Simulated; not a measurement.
# AsH3 (singlet): one geometry, many settings at scale of all distances = 2.435

Aim: run AsH3 (singlet) at one geometry under a spread of methods and options, and see what each costs and gives.

The runs use an electronic-structure code, Gaussian basis; the settings change from run to run.

14 further runs of the same task are left out: 14 that didn't finish.

## (1) The geometry

The geometry derives from a PBE0/def2-TZVP stationary point (not a proven minimum). All distances are scaled together. No spin-orbit coupling is included. The filled d shell of As may be among the frozen orbitals whatever the setting's name suggests; the logs give the count.

4 atoms, charge 0, spin multiplicity 1.

Atoms are counted from 1 here; the program's logs count them from 0.

No contacts short enough for the rule that draws bonds.

## (2) CCSD(T) on UHF/6-31G

in.yaml reads:

```yaml
crystal:
  periodic: [false, false, false]
  atoms:
    - {symbol: As, position_ang: [0.000439, 0.000043, -0.080052]}
    - {symbol: H, position_ang: [3.066387, 0.034077, 2.000359]}
    - {symbol: H, position_ang: [-1.579961, 2.646411, 1.976250]}
    - {symbol: H, position_ang: [-1.519089, -2.683665, 1.973737]}
basis:
  gaussian: {orbitals: 6-31G}
magnetization: {spin_polarized: true, initial_magnetization: 0}
correlation: {method: ccsd_t, electrons: outside_noble_gas}
accuracy: high
```

Launch:

```console
$ dft run in.yaml --threads 1 --pin off --events-out ev --progress --plain --max-ram 2393MiB
```

Log, cut to the lines that bear on the results:

```text
Functional definition: HF
  name "HF"
  cite "Fock, Z. Phys. 61, 126 (1930) doi:10.1007/BF01340294"
  parent pbe
[...]
536 factors; integrals over basis functions are off by at most 6.8e-9 eV
[...]
mean field -60827.11068124 eV, -2235.3550874390 hartree, gradient 3.1e-8 eV, S^2 2.974012; 6 other end points of the search recorded, 0 dependent functions left out
determinant -60827.11068124 eV, -2235.3550874390 hartree, with singles and doubles -60827.62354995 eV, -2235.3739350166 hartree
determinant -60825.92883018 eV, -2235.3116552138 hartree, with singles and doubles -60826.96812537 eV, -2235.3498486075 hartree
determinant -60825.84963223 eV, -2235.3087447427 hartree, with singles and doubles -60826.47260434 eV, -2235.3316385456 hartree
determinant -60827.11068124 eV, -2235.3550874390 hartree, with singles and doubles -60827.64196914 eV, -2235.3746119092 hartree
determinant -60825.92883018 eV, -2235.3116552138 hartree, with singles and doubles -60827.08803084 eV, -2235.3542550522 hartree
determinant -60825.84963223 eV, -2235.3087447427 hartree, with singles and doubles -60825.77950279 eV, -2235.3061675334 hartree
determinant -60815.41043139 eV, -2234.9251111878 hartree, with singles and doubles -60825.84713305 eV, -2235.3086528998 hartree
14 core orbitals not correlated: weight in the atoms' cores, before any rotation towards them, 1.000 or more for the frozen orbitals, at most 0.000 for the correlated occupied ones
reference -60827.11068124 eV, -2235.3550874390 hartree; 4, 4 occupied and 17, 17 virtual orbitals, 536 factors
second order -0.41169786 eV of doubles, -0.00000000 eV of singles
cycle   1  -0.53135124 eV  change   -6.3e-5 eV  update   1.3e-3
[...]
cycle  36  -0.53591995 eV  change   3.1e-10 eV  update  4.9e-10
perturbative correction -0.00656678 eV, -0.0002413247 hartree
Total energy: -60827.65316796 eV, -2235.3750234585 hartree
```

It took 5 s on 1 thread of Arm Neoverse V1, shared host.

From the report: ⟨S²⟩ of the determinant 2.974 (pure singlet: 0.00); correlation -0.5425 eV; T1 0.008; largest double amplitude 0.05. The determinant is far from a pure spin state, so its energy mixes those of several spin states (harmless only where they are near-degenerate, as at dissociation).

## (3) CISD/cc-pVDZ

in.yaml: that of step 2 with these lines changed.

```diff
@@ -8,5 +8,4 @@
 basis:
-  gaussian: {orbitals: 6-31G}
-magnetization: {spin_polarized: true, initial_magnetization: 0}
-correlation: {method: ccsd_t, electrons: outside_noble_gas}
-accuracy: high
+  gaussian: {orbitals: cc-pVDZ}
+correlation: {active_space: {ras: {orbitals: [4, 0, 24], electrons: 8, max_holes: 2, max_particles: 2}, fixed_orbitals: true}}
+scf: {lower_state_search: full}
```

Same command.

Log, cut to the lines that bear on the results:

```text
Functional definition: HF
  name "HF"
  cite "Fock, Z. Phys. 61, 126 (1930) doi:10.1007/BF01340294"
  parent pbe
[...]
464 factors; integrals over basis functions are off by at most 2.2e-4 eV
[...]
mean field -60823.96880432 eV, -2235.2396255920 hartree, gradient 2.0e-6 eV, S^2 0.000000; 28 other end points of the search recorded, 0 dependent functions left out
reference -60823.96880432 eV, -2235.2396255920 hartree; 18, 18 occupied and 24, 24 virtual orbitals, 464 factors
state -60831.74111147 eV, -2235.5252526116 hartree
Total energy: -60831.74111147 eV, -2235.5252526116 hartree
```

It took 4.1 s on 1 thread of Arm Neoverse V1, shared host.

From the report: 6,445 determinants.

## (4) CASCI(2,3)/def2-SVP

in.yaml reads:

```yaml
crystal:
  periodic: [false, false, false]
  atoms:
    - {symbol: As, position_ang: [0.000439, 0.000043, -0.080052]}
    - {symbol: H, position_ang: [3.066387, 0.034077, 2.000359]}
    - {symbol: H, position_ang: [-1.579961, 2.646411, 1.976250]}
    - {symbol: H, position_ang: [-1.519089, -2.683665, 1.973737]}
basis:
  gaussian: {orbitals: def2-SVP}
correlation: {active_space: {window: {electrons: 2, orbitals: 3}, fixed_orbitals: true, states: [{multiplicity: 1, weights: [0.5, 1, 0.5, 1]}, {multiplicity: 3, weights: [1]}], root: 1}}
accuracy: high
```

Launched as before.

Log, cut to the lines that bear on the results:

```text
Functional definition: HF
  name "HF"
  cite "Fock, Z. Phys. 61, 126 (1930) doi:10.1007/BF01340294"
  parent pbe
[...]
721 factors; integrals over basis functions are off by at most 4.8e-9 eV
[...]
mean field -60817.17227799 eV, -2234.9898578560 hartree, gradient 1.7e-8 eV, S^2 0.000000; 25 other end points of the search recorded, 0 dependent functions left out
reference -60817.17227799 eV, -2234.9898578560 hartree; 18, 18 occupied and 29, 29 virtual orbitals, 721 factors
state -60818.86688421 eV, -2235.0521334861 hartree
state -60817.91225125 eV, -2235.0170513719 hartree
state -60815.53868776 eV, -2234.9298245226 hartree
state -60814.19263019 eV, -2234.8803578190 hartree
state -60818.92394212 eV, -2235.0542303257 hartree
Total energy: -60817.91225125 eV, -2235.0170513719 hartree
```

Run time: 4.5 s. Hardware: 1 thread of Arm Neoverse V1, shared host.

From the report: 5 determinants; active occupations (of the averaged states) 0.87, 0.68, 0.45.

## (5) MRCISD+Q(2,8)/6-31G*

in.yaml reads:

```yaml
crystal:
  periodic: [false, false, false]
  atoms:
    - {symbol: As, position_ang: [0.000439, 0.000043, -0.080052]}
    - {symbol: H, position_ang: [3.066387, 0.034077, 2.000359]}
    - {symbol: H, position_ang: [-1.579961, 2.646411, 1.976250]}
    - {symbol: H, position_ang: [-1.519089, -2.683665, 1.973737]}
basis:
  gaussian: {orbitals: "6-31G*"}
correlation: {method: fic_mrcisd_q, electrons: outside_noble_gas, active_space: {window: {electrons: 2, orbitals: 8}}}
```

Launched as before.

Log, cut to the lines that bear on the results:

```text
Functional definition: HF
  name "HF"
  cite "Fock, Z. Phys. 61, 126 (1930) doi:10.1007/BF01340294"
  parent pbe
[...]
430 factors; integrals over basis functions are off by at most 2.7e-4 eV
[...]
mean field -60816.57540149 eV, -2234.9679230492 hartree, gradient 2.6e-6 eV, S^2 0.000000; 16 other end points of the search recorded, 0 dependent functions left out; unrestricted orbitals would lower it
reference -60816.57535291 eV, -2234.9679212643 hartree; 18, 18 occupied and 23, 23 virtual orbitals, 430 factors
state -60822.37148574 eV, -2235.1809252166 hartree
contracted CI cycle   1: correlation 0.00000000 eV, 0.0000000000 hartree, residual 1.09e1 eV
contracted CI cycle   2: correlation -3.84872319 eV, -0.1414379684 hartree, residual 4.46e0 eV
contracted CI cycle   3: correlation -4.72164043 eV, -0.1735170854 hartree, residual 2.33e0 eV
contracted CI cycle   4: correlation -4.88335267 eV, -0.1794599004 hartree, residual 9.00e-1 eV
[...]
contracted CI cycle  15: correlation -4.91426386 eV, -0.1805958660 hartree, residual 6.32e-4 eV
contracted CI cycle  16: correlation -4.91426389 eV, -0.1805958669 hartree, residual 7.39e-4 eV
contracted CI cycle  17: correlation -4.91426392 eV, -0.1805958680 hartree, residual 7.92e-4 eV
contracted CI cycle  18: correlation -4.91426394 eV, -0.1805958688 hartree, residual 4.72e-4 eV
contracted CI cycle  19: correlation -4.91426395 eV, -0.1805958690 hartree, residual 2.47e-4 eV
state -60822.37148574 eV, -2235.1809252167 hartree; corrected -60829.88540518 eV, -2235.4570566631 hartree
state -60822.37148574 eV, -2235.1809252166 hartree; corrected -60829.88540552 eV, -2235.4570566757 hartree
[...]
the orbitals are reached from a further start. From the first start the search ends at -60822.37147856 eV, -2235.1809249530 hartree
WARN: part of the search for orbitals was left unfinished (see `second_try_failure`), so a lower minimum may have been missed
WARN: 6 active orbitals are nearly empty or full. The corrections depend on them more than the energy does, and are more stable in an active space without them
Total energy: -60829.88540552 eV, -2235.4570566757 hartree
```

It took 65 s on 1 thread of Arm Neoverse V1, shared host; peak memory 0.27 GiB.

From the report: 64 determinants; active occupations 1.00, 1.00, 0.00, 0.00, 0.00, 0.00, 0.00, 0.00. The report marks this result as in doubt.

## (6) NEVPT4(SD)(2,5)/def2-SVP

in.yaml: that of step 5 with these lines changed.

```diff
@@ -8,3 +8,4 @@
 basis:
-  gaussian: {orbitals: "6-31G*"}
-correlation: {method: fic_mrcisd_q, electrons: outside_noble_gas, active_space: {window: {electrons: 2, orbitals: 8}}}
+  gaussian: {orbitals: def2-SVP}
+correlation: {method: fic_nevpt4_sd, electrons: outside_noble_gas, active_space: {window: {electrons: 2, orbitals: 5}}}
+scf: {lower_state_search: light}
```

The command is unchanged.

Log, cut to the lines that bear on the results:

```text
Functional definition: HF
  name "HF"
  cite "Fock, Z. Phys. 61, 126 (1930) doi:10.1007/BF01340294"
  parent pbe
[...]
478 factors; integrals over basis functions are off by at most 5.0e-5 eV
[...]
mean field -60817.17227982 eV, -2234.9898579235 hartree, gradient 2.0e-6 eV, S^2 0.000000; 23 other end points of the search recorded, 0 dependent functions left out; unrestricted orbitals would lower it
reference -60817.17227982 eV, -2234.9898579235 hartree; 18, 18 occupied and 29, 29 virtual orbitals, 478 factors
state -60822.85363604 eV, -2235.1986439137 hartree
state -60822.85363604 eV, -2235.1986439137 hartree; corrected -60827.05901086 eV, -2235.3531885876 hartree
state -60820.86606687 eV, -2235.1256020938 hartree
state -60820.86606687 eV, -2235.1256020938 hartree; corrected -60831.27011302 eV, -2235.5079437378 hartree
state -60822.85363604 eV, -2235.1986439137 hartree; corrected -60827.05901086 eV, -2235.3531885876 hartree
the orbitals are reached from a further start. From the first start the search ends at -60822.85363060 eV, -2235.1986437137 hartree
WARN: part of the search for orbitals was left unfinished (see `second_try_failure`), so a lower minimum may have been missed
WARN: 3 active orbitals are nearly empty or full. The corrections depend on them more than the energy does, and are more stable in an active space without them
Total energy: -60827.05901086 eV, -2235.3531885876 hartree
```

It took 78 s on 1 thread of Arm Neoverse V1, shared host.

From the report: 25 determinants; active occupations 1.01, 0.99, 0.00, 0.00, 0.00. The report marks this result as in doubt.

## (7) The runs in one table

Where basis and cores are those of an earlier FCI/6-31G run (-60827.6772 eV), and the state is the same kind, the miss against it is given. † marks a result that the program doubts.

| level | correlated | functions | energy (eV) | from FCI (meV) | time |
| --- | --- | --- | --- | --- | --- |
| CCSD(T) on UHF/6-31G | outside noble gas | 35 | -60827.6532 | 24.1 | 5 s |
| CISD/cc-pVDZ | outside noble gas | 42 | -60831.7411 |  | 4.1 s |
| CASCI(2,3)/def2-SVP (excited root 1 of an average) |  | 47 | -60817.9123 |  | 4.5 s |
| MRCISD+Q(2,8)/6-31G* † | outside noble gas | 41 | -60829.8854 |  | 65 s |
| NEVPT4(SD)(2,5)/def2-SVP † | outside noble gas | 47 | -60827.0590 |  | 78 s |

## (8) Outcome

```
quantity                             value
    runs                                 5
quickest               CISD/cc-pVDZ, 4.1 s
 slowest  NEVPT4(SD)(2,5)/def2-SVP †, 78 s
```

Total energies in different bases, with other cores or another treatment of relativity can't be set against each other. NEVPT4(SD)(2,5)/def2-SVP † took 19 times as long as CISD/cc-pVDZ; the jobs differ in more than the method.
